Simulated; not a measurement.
# Nb2O5: one candidate structure

Aim: relax Nb2O5 from this start, structure reported for this formula (C2/c, No. 15), and see where it ends.

Program: an electronic-structure code. Level of theory: DFT r2SCAN, scalar-relativistic, plane waves, PAW. These are calculated values, not measurements.

## (1) Starting point

Symmetry: C2/c, No. 15, monoclinic system. Conventional cell: a = 12.730 Å, b = 4.880 Å, c = 5.560 Å, α = 90.00°, β = 105.05°, γ = 90.00°. Around Nb (site symmetry 1) lie 6 O at 1.81 to 2.19 Å. O (site symmetry 1) is surrounded by 2 Nb at 1.81 to 2.06 Å. O (site symmetry 1) is surrounded by 3 Nb at 1.94 to 2.19 Å. O (site symmetry 2) has 2 Nb at 1.91 Å as nearest neighbours.

Structure file:

```xyz
14
Lattice="6.3650 -2.4400 0.0000 6.3650 2.4400 0.0000 -1.4437 0.0000 5.3693" Properties=species:S:1:pos:R:3 pbc="T T T"
Nb    7.0659    1.2786    4.0216
Nb    3.4986    1.2786    4.0323
Nb    4.2204   -1.2786    1.3477
Nb    7.7877   -1.2786    1.3370
O     4.1854   -0.2635    2.8511
O     6.3791   -0.2635    5.2028
O     7.1009    0.2635    2.5182
O     4.9072    0.2635    0.1664
O     8.8571    0.3611    4.6981
O     1.7073    0.3611    3.3558
O     2.4292   -0.3611    0.6712
O     9.5790   -0.3611    2.0135
O     5.2822    1.9569    4.0270
O     6.0041   -1.9569    1.3423
```

## (2) A first look at the start

The input, input.yaml:

```yaml
crystal:
  lattice:
    - [6.365, -2.44, 0.0]
    - [6.365, 2.44, 0.0]
    - [-1.44372, 0.0, 5.36929]
  atoms:
    - { symbol: Nb, position: [0.378, 0.902, 0.749] }
    - { symbol: Nb, position: [0.098, 0.622, 0.751] }
    - { symbol: Nb, position: [0.622, 0.098, 0.251] }
    - { symbol: Nb, position: [0.902, 0.378, 0.249] }
    - { symbol: O, position: [0.443, 0.335, 0.531] }
    - { symbol: O, position: [0.665, 0.557, 0.969] }
    - { symbol: O, position: [0.557, 0.665, 0.469] }
    - { symbol: O, position: [0.335, 0.443, 0.031] }
    - { symbol: O, position: [0.721, 0.869, 0.875] }
    - { symbol: O, position: [0.131, 0.279, 0.625] }
    - { symbol: O, position: [0.279, 0.131, 0.125] }
    - { symbol: O, position: [0.869, 0.721, 0.375] }
    - { symbol: O, position: [0.099, 0.901, 0.75] }
    - { symbol: O, position: [0.901, 0.099, 0.25] }
basis:
  ecutwfc: 500
kpoints:
  mp_grid: { grid: [4, 4, 4] }
hamiltonian:
  xc: r2scan
scf:
  occupations: { method: gaussian, width: 0.1 }
  lower_state_search: "off"
output:
  forces: true
  stress: true
  eigenvalues: true
```

Started as:

```console
dft run input.yaml --threads 1 --pin off --max-ram 3072MiB --backend cpu --events-out ev --progress --plain --runs-dir out
```

Output:

```text
Warning: RAYON_NUM_THREADS=1 ignored (pool sized by the plan → 1); use --threads N
Engine: dft, aarch64-unknown-linux-gnu
Pseudopotentials: kind: paw
Pseudopotential: Nb, paw, valence charge 13, recommended cutoff 500 eV (meta_gga), Nb.paw
Pseudopotential: O, paw, valence charge 6, recommended cutoff 500 eV (meta_gga), O.paw
Functional definition: r2SCAN
  parameter k0 = 0.174
  parameter k1 = 0.065
  parameter a1 = 4.9479
  exchange = r2scan_x(k0 = k0, k1 = k1, a1 = a1)
  correlation = r2scan_c
Crystal: 14 atoms, lattice volume = 166.777 Å³
Basis set: ecut = 500 eV, 4231 PW (Γ), exchange–correlation on 200×200×180 points (64 copies of the dense FFT grid, shifted against one another)
Bands: 70, of which v1, the nominal top of the filled ones, is band 56 counted from 1 (55 counted from 0)
Symmetry: 4 space group operations
Space group: C2/c (ITA 15), of the structure as read, at distance tolerance 5.5e-5 Å
k-points: 24 of 64
Non-local potential: Nb, projectors of the file, l = 0: 3, l = 1: 2, l = 2: 2, l = 3: 1
Non-local potential: O, projectors of the file, l = 0: 2, l = 1: 2, l = 2: 1
PAW form: soft (Blöchl's): semilocal exchange-correlation on the pseudo side does not see the compensation charge
PAW frozen core: Nb, regenerated for the run's functional (the file was generated under x = pbe(κ = 0.804, μ = 0.2195149727645171), c = pbe(β = 0.06672455060314922))
PAW frozen core: O, regenerated for the run's functional (the file was generated under x = pbe(κ = 0.804, μ = 0.2195149727645171), c = pbe(β = 0.06672455060314922))
PAW one-centre angular grid: Nb, 590 points (default); XC on 160 Gauss nodes
PAW one-centre angular grid: O, 302 points (default); XC on 160 Gauss nodes
Initial density: superposition of atomic densities (neutral atoms: chi_scale 0, normalization atom), corrected by the library's trained network
Initial wavefunctions: pseudopotential atomic-orbital guess
Functional: x = r2scan, c = r2scan; τ floored in thin density (d = 2e-4 eV/Å³)
SCF iter   1: F=-23954.316085 eV  HF=-23954.759274 eV  |F-HF|=4.43e-1  |Δ(HF+E_count)|=         —  Δρ=1.80e-2  dr2=7.06e-1  dr2_τ=1.03e0  ethr=1.77e-3  ⟨swp⟩=5.1  Hψ=6333  notcnv=0
preconditioner: auto → Resta (q_TF=auto, 2.553 Å⁻¹)  ε∞=5.9  [insulator: Δε(μ)=3.479 eV  Ē_g=11.640 eV  σ=0.100 eV  W_gap=1.00  n_scr=40 (ndim 8)  ℏωp=25.7 eV  f_vac=0.041  D(μ)=0.00/eV (n_scr^D=0)  ε∞_Penn≈5.9]
SCF iter   2: F=-23954.731576 eV  HF=-23954.750554 eV  |F-HF|=1.90e-2  |Δ(HF+E_count)|=   8.72e-3  Δρ=8.46e-3  dr2=4.29e-2  dr2_τ=4.38e-2  ethr=6.31e-4  ⟨swp⟩=2.5  Hψ=2979  notcnv=0  defer=178
SCF iter   3: F=-23954.743545 eV  HF=-23954.747575 eV  |F-HF|=4.03e-3  |Δ(HF+E_count)|=   2.98e-3  Δρ=3.59e-3  dr2=1.20e-2  dr2_τ=1.16e-3  ethr=3.83e-5  ⟨swp⟩=2.0  Hψ=2526  notcnv=0  defer=58
automatic band count: iteration 3 solves 65 bands in place of 70: the levels show a gap, and the empty bands left out lie too high to hold charge; the band table lists the bands solved (type scf.n_extra_bands for more)
SCF iter   4: F=-23954.745732 eV  HF=-23954.747092 eV  |F-HF|=1.36e-3  |Δ(HF+E_count)|=   4.83e-4  Δρ=1.61e-3  dr2=2.82e-3  dr2_τ=3.32e-4  ethr=1.07e-5  ⟨swp⟩=2.2  Hψ=2364  notcnv=0  defer=58
SCF iter   5: F=-23954.746884 eV  HF=-23954.746839 eV  |F-HF|=4.47e-5  |Δ(HF+E_count)|=   2.53e-4  Δρ=3.67e-4  dr2=1.56e-4  dr2_τ=2.25e-5  ethr=2.51e-6  ⟨swp⟩=2.0  Hψ=2314  notcnv=0  defer=58
SCF iter   6: F=-23954.746903 eV  HF=-23954.746907 eV  |F-HF|=3.96e-6  |Δ(HF+E_count)|=   6.77e-5  Δρ=8.88e-5  dr2=2.24e-5  dr2_τ=1.41e-6  ethr=1.39e-7  ⟨swp⟩=2.8  Hψ=2992  notcnv=0  defer=58
SCF iter   7: F=-23954.746842 eV  HF=-23954.746845 eV  |F-HF|=2.74e-6  |Δ(HF+E_count)|=   6.23e-5  Δρ=5.47e-5  dr2=4.44e-6  dr2_τ=5.68e-7  ethr=2.00e-8  ⟨swp⟩=2.0  Hψ=2356  notcnv=0  defer=58
SCF iter   8: F=-23954.746844 eV  HF=-23954.746844 eV  |F-HF|=2.28e-7  |Δ(HF+E_count)|=   4.35e-7  Δρ=1.83e-5  dr2=6.32e-7  dr2_τ=8.55e-8  ethr=3.96e-9  ⟨swp⟩=2.0  Hψ=2442  notcnv=0  defer=58
SCF iter   9: F=-23954.746844 eV  HF=-23954.746844 eV  |F-HF|=1.08e-8  |Δ(HF+E_count)|=   4.38e-8  Δρ=3.20e-6  dr2=2.05e-8  dr2_τ=1.76e-9  ethr=8.93e-11  ⟨swp⟩=8.2  Hψ=5792  notcnv=0
SCF 1 converged in 9 iterations: F = -23954.746844 eV  dr2 = 2.05e-8
SCF converged after 9 iterations
Free energy (F): -23954.746844 eV
Harris-Foulkes:  -23954.746844 eV  (|F-HF|=1.08e-8)
Internal energy: -23954.746844 eV  (E = F + TS)
E sigma→0 (E₀):  -23954.746844 eV
Fermi energy:    9.664198 eV
--- Per-component energies (eV) ---
  E_band       = -806.305726
  E_kinetic    = 3332.670202
  E_local      = -7461.383182  (includes V_loc(G=0)·N_el)
  E_nonlocal   = 928.435565
  E_hartree    = 2530.952745
  E_xc         = -1413.326060
  E_vxc        = -2003.276473  (∫ρ·V_xc dr)
  E_paw        = -13952.935870  (= ΣΔE_a)
  E_vpaw       = -791.602930  (= ΣTr[D̂ρ^β])
  E_aug_tail   = 0.010181  (compensation charges beyond the density's cutoff)
  E_vtau       = 126.931867  (kinetic-family band-sum trace: ∫τ·v_τ [+ j·A + Jᵃ·Aᵃ] dr)
  E_ewald      = -7918.081294
  E_core_change = -1.089132  (= ΣΔE_core)
  E_smearing   = -0.000000  (= −TS)
  E_closure    = -0.000000  (closes the sum)
  Σ components = -23954.746844   (vs F -23954.746844, Δ=0.00e0)
--- Forces (eV/Å), atoms counted from 1 ---
  atom   1  Nb     0.00691688    -0.46382251    -0.29392857
  atom   2  Nb    -0.00691688    -0.46382251     0.29392857
  atom   3  Nb    -0.00691688     0.46382251     0.29392857
  atom   4  Nb     0.00691688     0.46382251    -0.29392857
  atom   5  O      0.14531282    -0.26774399    -0.28449838
  atom   6  O     -0.14531282    -0.26774399     0.28449838
  atom   7  O     -0.14531282     0.26774399     0.28449838
  atom   8  O      0.14531282     0.26774399    -0.28449838
  atom   9  O      0.03799262    -0.06680415    -0.10067485
  atom  10  O     -0.03799262    -0.06680415     0.10067485
  atom  11  O     -0.03799262     0.06680415     0.10067485
  atom  12  O      0.03799262     0.06680415    -0.10067485
  atom  13  O      0.00000000     0.00589310     0.00000000
  atom  14  O      0.00000000    -0.00589310     0.00000000
  max |Σ_I F_I| component: 5.55e-17 eV/Å
--- Stress (GPa, compression-positive) ---
        3.290952       0.000000       0.346144
        0.000000       0.525676       0.000000
        0.346143       0.000000      -0.797084
  P = ⅓ Tr σ = 1.0065 GPa (10.065 kbar)
--- Band table (eV; the first three rows and the last of 24) ---
  k-point 0: bands = ["-48.1709", "-48.1506", "-48.1498", "-48.1456", "-23.8251", "-23.8148", "-23.8121", "-23.7786", "-23.7204", "-23.6372", "-23.5490", "-23.4936", "-23.4879", "-23.4839", "-23.4721", "-23.4435", "-10.4820", "-9.8197", "-9.7280", "-9.5783", "-9.2160", "-9.0956", "-8.7486", "-8.5654", "-8.4778", "-8.4615", "2.8104", "2.8502", "3.2430", "3.3187", "3.5580", "3.6110", "3.6175", "3.9352", "4.0257", "4.6418", "4.7028", "4.8947", "4.9524", "5.6946", "5.7221", "5.8957", "6.2992", "6.3380", "6.4957", "6.5329", "6.5916", "6.7208", "6.9416", "6.9648", "7.1260", "7.4300", "7.4501", "7.5291", "7.7124", "8.0947", "11.7567", "11.8192", "12.1822", "12.2412", "12.4114", "12.5023", "12.8363", "13.0650", "13.2648"]
  k-point 1: bands = ["-48.1682", "-48.1538", "-48.1495", "-48.1454", "-23.8053", "-23.7994", "-23.7867", "-23.7519", "-23.7160", "-23.6533", "-23.5707", "-23.5371", "-23.4997", "-23.4983", "-23.4654", "-23.4432", "-10.3131", "-9.7728", "-9.5926", "-9.4941", "-9.1763", "-9.0893", "-8.8727", "-8.7087", "-8.6447", "-8.5995", "2.9564", "3.0274", "3.2181", "3.2803", "3.6097", "3.8212", "3.9179", "4.2644", "4.3102", "4.5656", "4.5785", "4.9647", "5.0110", "5.2346", "5.2849", "5.7705", "6.0075", "6.2985", "6.3311", "6.5520", "6.6630", "6.6656", "6.7459", "6.8647", "7.0746", "7.3980", "7.4560", "7.6097", "7.6569", "8.0320", "11.8658", "11.9225", "12.1609", "12.2266", "12.4266", "12.7090", "12.8203", "13.2194", "13.5145"]
  k-point 2: bands = ["-48.1614", "-48.1614", "-48.1470", "-48.1470", "-23.7840", "-23.7840", "-23.7311", "-23.7311", "-23.6938", "-23.6938", "-23.5907", "-23.5907", "-23.5166", "-23.5166", "-23.4515", "-23.4515", "-9.9396", "-9.9396", "-9.3870", "-9.3870", "-9.0186", "-9.0186", "-8.9380", "-8.9380", "-8.8937", "-8.8937", "3.1433", "3.1433", "3.3121", "3.3121", "3.9527", "3.9527", "4.2030", "4.2030", "4.4001", "4.4001", "4.8224", "4.8224", "5.1542", "5.1542", "5.5561", "5.5561", "5.7141", "5.7141", "6.0223", "6.0223", "6.5412", "6.5412", "6.7806", "6.7806", "7.3571", "7.3571", "7.5432", "7.5432", "7.8291", "7.8291", "11.9269", "11.9269", "12.2213", "12.2213", "12.6926", "12.6926", "13.3337", "13.3337", "13.5111"]
  k-point 23: bands = ["-48.1581", "-48.1581", "-48.1503", "-48.1503", "-23.7520", "-23.7520", "-23.7337", "-23.7337", "-23.6507", "-23.6507", "-23.5915", "-23.5915", "-23.5569", "-23.5569", "-23.4866", "-23.4866", "-9.7560", "-9.7560", "-9.4975", "-9.4975", "-9.1466", "-9.1466", "-8.9560", "-8.9560", "-8.8182", "-8.8182", "2.8718", "2.8718", "3.4587", "3.4587", "3.8127", "3.8127", "4.1751", "4.1751", "4.5392", "4.5392", "5.0313", "5.0313", "5.0568", "5.0568", "5.4954", "5.4954", "5.9736", "5.9736", "6.1355", "6.1355", "6.4823", "6.4823", "6.6872", "6.6872", "7.2246", "7.2246", "7.7106", "7.7106", "7.8632", "7.8632", "11.2792", "11.2792", "12.3811", "12.3811", "12.7992", "12.7992", "13.3891", "13.3891", "13.6105"]
```

Run time: 36 s. Hardware: 1 thread of Arm Neoverse V2, shared host; peak memory 1 GiB.

From the probe: pressure 1.0 GPa, largest force 0.55 eV/Å, gap on this mesh 3.14 eV. With stress or forces this large, a rough relaxation on a coarse mesh goes ahead of the careful one.

(Continued in part 2 of 4.)
